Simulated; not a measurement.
# AlGaNH (singlet): correlated methods under varied settings

What do other methods and options give for AlGaNH (singlet) at this geometry, and how long do they take?

Method: the settings change from run to run; program: unnamed code, Gaussian basis.

28 further runs of the same task are left out: 12 that didn't finish, 16 set aside as unsound or not needed.

## 1. The system

The geometry is a PBE0/def2-TZVP stationary point (not a proven minimum) of the parent state, kept for this charge and spin. No spin-orbit coupling is included. The filled d shell of Ga may be among the frozen orbitals whatever the setting's name suggests; the logs give the count.

4 atoms, charge 0, spin multiplicity 1.

Atoms are counted from 1 here; the program's logs count them from 0.

Bond lengths: Ga1–Al2 2.593 Å, Al2–N3 1.717 Å, N3–H4 1.016 Å. Angles: Ga1–Al2–N3 164.4°, Al2–N3–H4 126.1°.

## 2. MP2 on RHF/6-31G

in.yaml

```yaml
crystal:
  periodic: [false, false, false]
  atoms:
    - {symbol: Ga, position_ang: [0.000003, -0.103875, 2.969894]}
    - {symbol: Al, position_ang: [0.000007, 0.050288, 0.381450]}
    - {symbol: N, position_ang: [0.000003, -0.311424, -1.296778]}
    - {symbol: H, position_ang: [-0.000013, 0.365010, -2.054566]}
basis:
  gaussian: {orbitals: 6-31G}
magnetization: {spin_polarized: false}
correlation: {method: mp2, electrons: valence}
scf: {lower_state_search: off}
```

On the command line:

```console
dft run in.yaml --threads 1 --pin off --events-out ev --progress --plain --max-ram 2393MiB
```

What it wrote:

```text
Functional definition: HF
  name "HF"
  cite "Fock, Z. Phys. 61, 126 (1930) doi:10.1007/BF01340294"
  parent pbe
  exchange = exact_x
  correlation = 0
these checks for a lower state are left out or cut short: stability, starts, cluster_reference, orbital_swaps, neighbouring_geometries, increment
553 factors; integrals over basis functions are off by at most 2.6e-4 eV
mean field evaluation 1: about -60393.8514 eV, gradient 5.2e1 eV
mean field evaluation 2: about -60393.8801 eV, gradient 5.2e1 eV
mean field evaluation 4: about -60400.9128 eV, gradient 1.6e1 eV
mean field evaluation 8: about -60402.4000 eV, gradient 1.5e-1 eV
mean field -60402.41814722 eV, -2219.7479246809 hartree, gradient 1.0e-6 eV, S^2 0.000000; 0 other end points of the search recorded, 0 dependent functions left out
15 core orbitals not correlated: weight in the atoms' cores, before any rotation towards them, 1.000 or more for the frozen orbitals, at most 0.000 for the correlated occupied ones
reference -60402.41814722 eV, -2219.7479246809 hartree; 11, 11 occupied and 27, 27 virtual orbitals, 553 factors
second order -10.15482469 eV of doubles, -0.00000000 eV of singles
Total energy: -60412.57297191 eV, -2220.1211076049 hartree
Checks for a lower state left out: stability, starts, cluster_reference, orbital_swaps, neighbouring_geometries, increment
```

It took 0.6 s on 1 thread of Arm Neoverse V1, shared host.

## 3. MP2 on RHF/6-31G*

in.yaml: that of step 2 with these lines changed.

```diff
@@ -8,5 +8,5 @@
 basis:
-  gaussian: {orbitals: 6-31G}
+  gaussian: {orbitals: "6-31G*"}
 magnetization: {spin_polarized: false}
 correlation: {method: mp2, electrons: valence}
-scf: {lower_state_search: off}
+scf: {lower_state_search: light}
```

The command is unchanged.

What it wrote, cut to the lines that bear on the results:

```text
Functional definition: HF
  name "HF"
  cite "Fock, Z. Phys. 61, 126 (1930) doi:10.1007/BF01340294"
  parent pbe
[...]
644 factors; integrals over basis functions are off by at most 6.9e-4 eV
[...]
mean field -60404.59340863 eV, -2219.8278640632 hartree, gradient 1.3e-6 eV, S^2 0.000000; 2 other end points of the search recorded, 0 dependent functions left out; unrestricted orbitals would lower it
[...]
15 core orbitals not correlated: weight in the atoms' cores, before any rotation towards them, 1.000 or more for the frozen orbitals, at most 0.000 for the correlated occupied ones
reference -60404.59340863 eV, -2219.8278640632 hartree; 11, 11 occupied and 45, 45 virtual orbitals, 644 factors
second order -12.78091254 eV of doubles, -0.00000000 eV of singles
Total energy: -60417.37432117 eV, -2220.2975539359 hartree
```

It took 1.6 s on 1 thread of Arm Neoverse V1, shared host.

## 4. CCSD on RHF/cc-pVDZ

in.yaml: that of step 3 with these lines changed.

```diff
@@ -8,5 +8,4 @@
 basis:
-  gaussian: {orbitals: "6-31G*"}
+  gaussian: {orbitals: cc-pVDZ}
 magnetization: {spin_polarized: false}
-correlation: {method: mp2, electrons: valence}
-scf: {lower_state_search: light}
+correlation: {method: ccsd, electrons: outside_noble_gas}
```

Same command.

What it wrote, cut to the lines that bear on the results:

```text
Functional definition: HF
  name "HF"
  cite "Fock, Z. Phys. 61, 126 (1930) doi:10.1007/BF01340294"
  parent pbe
[...]
686 factors; integrals over basis functions are off by at most 1.1e-3 eV
[...]
mean field -60411.83142294 eV, -2220.0938561829 hartree, gradient 1.5e-6 eV, S^2 0.000000; 3 other end points of the search recorded, 0 dependent functions left out; unrestricted orbitals would lower it
20 core orbitals not correlated: weight in the atoms' cores, before any rotation towards them, 1.000 or more for the frozen orbitals, at most 0.000 for the correlated occupied ones
reference -60411.83142294 eV, -2220.0938561829 hartree; 6, 6 occupied and 38, 38 virtual orbitals, 686 factors
second order -7.77255964 eV of doubles, -0.00000000 eV of singles
cycle   1  -7.71709456 eV  change    5.5e-2 eV  update   1.8e-1
[...]
cycle  17  -8.35779534 eV  change    1.3e-5 eV  update   6.8e-6
WARN: the results are in doubt because among natural orbitals full CI differs from the method by -0.133 eV
Total energy: -60420.18921828 eV, -2220.4009994964 hartree
In doubt: among natural orbitals full CI differs from the method by -0.133 eV
```

Wall time 3.4 s (1 thread of Arm Neoverse V1, shared host).

From the report: correlation -8.3578 eV; T1 0.043; largest double amplitude 0.07. Mind the lines of doubt at the end of the log.

## 5. CCSD(T) on RHF/STO-3G

in.yaml: that of step 4 with these lines changed.

```diff
@@ -8,4 +8,5 @@
 basis:
-  gaussian: {orbitals: cc-pVDZ}
+  gaussian: {orbitals: STO-3G, fitting: {mean_field: def2-universal-jkfit}}
 magnetization: {spin_polarized: false}
-correlation: {method: ccsd, electrons: outside_noble_gas}
+correlation: {method: ccsd_t, electrons: outside_noble_gas}
+scf: {lower_state_search: full}
```

The command is unchanged.

What it wrote, cut to the lines that bear on the results:

```text
Functional definition: HF
  name "HF"
  cite "Fock, Z. Phys. 61, 126 (1930) doi:10.1007/BF01340294"
  parent pbe
[...]
489 factors; integrals over basis functions are off by at most 1.6e-2 eV
[...]
mean field -59702.67582327 eV, -2194.0328685782 hartree, gradient 2.2e-6 eV, S^2 0.000000; 17 other end points of the search recorded, 0 dependent functions left out; unrestricted orbitals would lower it
[...]
determinant -59702.67582327 eV, -2194.0328685782 hartree, with singles and doubles -59706.93139428 eV, -2194.1892579280 hartree
determinant -59702.67207772 eV, -2194.0327309317 hartree, with singles and doubles -59706.92874859 eV, -2194.1891607008 hartree
determinant -59702.67144092 eV, -2194.0327075298 hartree, with singles and doubles -59706.93014585 eV, -2194.1892120492 hartree
determinant -59701.75105752 eV, -2193.9988840634 hartree, with singles and doubles -59706.08850963 eV, -2194.1582824885 hartree
[...]
determinant -59702.67582327 eV, -2194.0328685782 hartree, with singles and doubles -59706.94460736 eV, -2194.1897434997 hartree
determinant -59702.67207772 eV, -2194.0327309317 hartree, with singles and doubles -59706.94237837 eV, -2194.1896615859 hartree
determinant -59702.67144092 eV, -2194.0327075298 hartree, with singles and doubles -59706.94383948 eV, -2194.1897152808 hartree
unrestricted determinant -59709.53670709 eV, -2194.2850014080 hartree, S^2 2.0442
20 core orbitals not correlated, not the lowest: weight in the atoms' cores, before any rotation towards them, 0.774 or more for the frozen orbitals, at most 0.006 for the correlated occupied ones
reference -59702.67582327 eV, -2194.0328685782 hartree; 6, 6 occupied and 7, 7 virtual orbitals, 489 factors
second order -3.55228189 eV of doubles, -0.00000000 eV of singles
cycle   1  -4.26878455 eV  change   -4.7e-7 eV  update   4.1e-6
perturbative correction -0.43534281 eV, -0.0159985532 hartree
WARN: the method's energy lies above the unrestricted determinant's, so it is not that of the lowest state
Total energy: -59707.37995063 eV, -2194.2057420700 hartree
```

It took 22 s on 1 thread of Arm Neoverse V1, shared host.

From the report: correlation -4.7041 eV; T1 0.072; largest double amplitude 0.11. The report marks this result as in doubt.

## 6. HF/6-31G

in.yaml: that of step 5 with these lines changed.

```diff
@@ -8,5 +8,6 @@
 basis:
-  gaussian: {orbitals: STO-3G, fitting: {mean_field: def2-universal-jkfit}}
+  gaussian: {orbitals: 6-31G}
 magnetization: {spin_polarized: false}
-correlation: {method: ccsd_t, electrons: outside_noble_gas}
-scf: {lower_state_search: full}
+hamiltonian: {xc: hf}
+accuracy: high
+output: {orbitals: {seedname: orbitals}}
```

Same command.

What it wrote:

```text
Functional definition: HF
  name "HF"
  cite "Fock, Z. Phys. 61, 126 (1930) doi:10.1007/BF01340294"
  parent pbe
  exchange = exact_x
  correlation = 0
976 factors; integrals over basis functions are off by at most 4.6e-9 eV
mean field evaluation 1: about -60393.8510 eV, gradient 5.2e1 eV
mean field evaluation 2: about -60393.8858 eV, gradient 5.2e1 eV
mean field evaluation 4: about -60400.9206 eV, gradient 1.5e1 eV
mean field evaluation 8: about -60402.4003 eV, gradient 1.5e-1 eV
mean field evaluation 16: about -60402.4183 eV, gradient 1.1e-8 eV
mean field evaluation 32: about -60394.8195 eV, gradient 7.3e0 eV
mean field -60402.41828841 eV, -2219.7479298695 hartree, gradient 1.3e-8 eV, S^2 0.000000; 0 other end points of the search recorded, 0 dependent functions left out
reference -60402.41828841 eV, -2219.7479298695 hartree; 26, 26 occupied and 27, 27 virtual orbitals, 976 factors
Total energy: -60402.41828841 eV, -2219.7479298695 hartree
```

It took 1.3 s on 1 thread of Arm Neoverse V1, shared host.

## 7. CCSD/cc-pVDZ

in.yaml: that of step 6 with these lines changed.

```diff
@@ -8,6 +8,6 @@
 basis:
-  gaussian: {orbitals: 6-31G}
+  gaussian: {orbitals: cc-pVDZ}
 magnetization: {spin_polarized: false}
-hamiltonian: {xc: hf}
+hamiltonian: {xc: {name: PBE0}}
+correlation: {method: ccsd, electrons: valence}
 accuracy: high
-output: {orbitals: {seedname: orbitals}}
```

Same command.

What it wrote, cut to the lines that bear on the results:

```text
Functional definition: PBE0
  name "PBE0"
  cite "Adamo & Barone, J. Chem. Phys. 110, 6158 (1999) doi:10.1063/1.478522"
  cite "Perdew, Burke & Ernzerhof, Phys. Rev. Lett. 77, 3865 (1996) doi:10.1103/PhysRevLett.77.3865"
  parent pbe
[...]
1292 factors; integrals over basis functions are off by at most 4.4e-9 eV
[...]
mean field -60466.83165706 eV, -2222.1150775062 hartree, gradient 6.0e-9 eV, S^2 0.000000; 0 other end points of the search recorded, 0 dependent functions left out
15 core orbitals not correlated: weight in the atoms' cores, before any rotation towards them, 1.000 or more for the frozen orbitals, at most 0.000 for the correlated occupied ones
reference -60411.22645314 eV, -2220.0716239528 hartree; 11, 11 occupied and 38, 38 virtual orbitals, 1292 factors
second order -9.09599694 eV of doubles, -0.44963655 eV of singles
cycle   1  -8.41674564 eV  change     1.1e0 eV  update   2.6e-1
[...]
cycle  30  -9.32485089 eV  change   8.6e-10 eV  update  6.6e-10
WARN: the results are in doubt because among natural orbitals full CI differs from the method by -0.104 eV
Total energy: -60420.55130402 eV, -2220.4143059022 hartree
In doubt: among natural orbitals full CI differs from the method by -0.104 eV
```

Run time: 12 s. Hardware: 1 thread of Arm Neoverse V1, shared host.

From the report: correlation -9.3249 eV; T1 0.015; largest double amplitude 0.07. The orbitals are Kohn-Sham ones, so correlation energy and T1 don't compare with those on Hartree-Fock orbitals. Mind the lines of doubt at the end of the log.

## 8. BCCD on RHF/cc-pVDZ

in.yaml: that of step 7 with these lines changed.

```diff
@@ -10,4 +10,2 @@
 magnetization: {spin_polarized: false}
-hamiltonian: {xc: {name: PBE0}}
-correlation: {method: ccsd, electrons: valence}
-accuracy: high
+correlation: {method: bccd, electrons: valence, diis_vectors: 12}
```

Same command.

What it wrote, cut to the lines that bear on the results:

```text
Functional definition: HF
  name "HF"
  cite "Fock, Z. Phys. 61, 126 (1930) doi:10.1007/BF01340294"
  parent pbe
[...]
686 factors; integrals over basis functions are off by at most 1.1e-3 eV
[...]
mean field -60411.83142294 eV, -2220.0938561829 hartree, gradient 1.5e-6 eV, S^2 0.000000; 3 other end points of the search recorded, 0 dependent functions left out; unrestricted orbitals would lower it
15 core orbitals not correlated: weight in the atoms' cores, before any rotation towards them, 1.000 or more for the frozen orbitals, at most 0.000 for the correlated occupied ones
reference -60411.83142294 eV, -2220.0938561829 hartree; 11, 11 occupied and 38, 38 virtual orbitals, 686 factors
second order -8.24833095 eV of doubles, -0.00000000 eV of singles
cycle   1  -8.12732344 eV  change    1.2e-1 eV  update   1.8e-1
[...]
cycle  16  -8.77168359 eV  change    5.3e-6 eV  update   1.5e-5
WARN: the results are in doubt because among natural orbitals full CI differs from the method by -0.147 eV
Total energy: -60420.60310653 eV, -2220.4162096091 hartree
In doubt: among natural orbitals full CI differs from the method by -0.147 eV
```

It took 4.6 s on 1 thread of Arm Neoverse V1, shared host.

From the report: correlation -8.7717 eV; largest double amplitude 0.07. The program marks this result as in doubt; its last lines say why.

## 9. BCCD on RHF/6-31G

in.yaml: that of step 8 with these lines changed.

```diff
@@ -8,4 +8,5 @@
 basis:
-  gaussian: {orbitals: cc-pVDZ}
+  gaussian: {orbitals: 6-31G, point_charges: [{charge: -1.00, position_ang: [4.789, 0.949, -0.816]}]}
 magnetization: {spin_polarized: false}
-correlation: {method: bccd, electrons: valence, diis_vectors: 12}
+correlation: {method: bccd, electrons: all}
+output: {forces: true}
```

The command is unchanged.

What it wrote, cut to the lines that bear on the results:

```text
Functional definition: HF
  name "HF"
  cite "Fock, Z. Phys. 61, 126 (1930) doi:10.1007/BF01340294"
  parent pbe
[...]
553 factors; integrals over basis functions are off by at most 2.6e-4 eV
[...]
mean field -60402.42098995 eV, -2219.7480291492 hartree, gradient 2.2e-6 eV, S^2 0.000000; 5 other end points of the search recorded, 0 dependent functions left out; unrestricted orbitals would lower it
reference -60402.42098995 eV, -2219.7480291492 hartree; 26, 26 occupied and 27, 27 virtual orbitals, 553 factors
second order -11.60229809 eV of doubles, -0.00000000 eV of singles
cycle   1  -10.28359245 eV  change     1.3e0 eV  update   2.0e-1
[...]
cycle  19  -11.17330223 eV  change   -1.3e-6 eV  update   1.9e-6
WARN: the results are in doubt because among natural orbitals full CI differs from the method by -0.187 eV
[...]
Total energy: -60413.59429218 eV, -2220.1586404326 hartree
Atom 0 at     0.000003    -0.103875     2.969894 Å, force     0.096308    -0.063035     0.849875 eV/Å
Atom 1 at     0.000007     0.050288     0.381450 Å, force     0.128700    -0.274631    -0.325900 eV/Å
Atom 2 at     0.000003    -0.311424    -1.296778 Å, force    -0.453728     0.663759     0.273337 eV/Å
Atom 3 at    -0.000013     0.365010    -2.054566 Å, force     0.229049    -0.372253    -0.891939 eV/Å
Dipole moment:     0.236804     0.397015     0.633350 e Å
In doubt: among natural orbitals full CI differs from the method by -0.187 eV
```

Wall time 19 s (1 thread of Arm Neoverse V1, shared host); peak memory 0.26 GiB.

From the report: correlation -11.1733 eV; largest double amplitude 0.06. The program marks this result as in doubt; its last lines say why.

## 10. MP2 on RHF/6-31G

in.yaml: that of step 9 with these lines changed.

```diff
@@ -8,5 +8,5 @@
 basis:
-  gaussian: {orbitals: 6-31G, point_charges: [{charge: -1.00, position_ang: [4.789, 0.949, -0.816]}]}
+  gaussian: {orbitals: 6-31G}
 magnetization: {spin_polarized: false}
-correlation: {method: bccd, electrons: all}
-output: {forces: true}
+correlation: {method: mp2, electrons: valence}
+scf: {lower_state_search: light}
```

Same command.

What it wrote, cut to the lines that bear on the results:

```text
Functional definition: HF
  name "HF"
  cite "Fock, Z. Phys. 61, 126 (1930) doi:10.1007/BF01340294"
  parent pbe
[...]
553 factors; integrals over basis functions are off by at most 2.6e-4 eV
[...]
mean field -60402.41814722 eV, -2219.7479246809 hartree, gradient 1.0e-6 eV, S^2 0.000000; 2 other end points of the search recorded, 0 dependent functions left out; unrestricted orbitals would lower it
15 core orbitals not correlated: weight in the atoms' cores, before any rotation towards them, 1.000 or more for the frozen orbitals, at most 0.000 for the correlated occupied ones
reference -60402.41814722 eV, -2219.7479246809 hartree; 11, 11 occupied and 27, 27 virtual orbitals, 553 factors
second order -10.15482469 eV of doubles, -0.00000000 eV of singles
Total energy: -60412.57297191 eV, -2220.1211076049 hartree
```

It took 1.1 s on 1 thread of Arm Neoverse V1, shared host.

## 11. All runs side by side

 † marks a result that the program doubts.

```csv
level,correlated,functions,energy (eV),time
MP2 on RHF/6-31G,valence,53,-60412.5730,0.6 s
MP2 on RHF/6-31G*,valence,71,-60417.3743,1.6 s
CCSD on RHF/cc-pVDZ †,outside noble gas,64,-60420.1892,3.4 s
CCSD(T) on RHF/STO-3G †,outside noble gas,33,-59707.3800,22 s
HF/6-31G,,53,-60402.4183,1.3 s
CCSD/cc-pVDZ (on PBE0 orbitals) †,valence,64,-60420.5513,12 s
BCCD on RHF/cc-pVDZ †,valence,64,-60420.6031,4.6 s
BCCD on RHF/6-31G (beside a point charge) †,all,53,-60413.5943,19 s
MP2 on RHF/6-31G,valence,53,-60412.5730,1.1 s
```

## 12. What came out

| quantity | value |
| --- | --- |
| runs | 9 |
| quickest | MP2 on RHF/6-31G, 0.6 s |
| slowest | CCSD(T) on RHF/STO-3G †, 22 s |

In words: Total energies in different bases, with other cores or another treatment of relativity can't be set against each other. CCSD(T) on RHF/STO-3G † took 36 times as long as MP2 on RHF/6-31G; the jobs differ in more than the method.
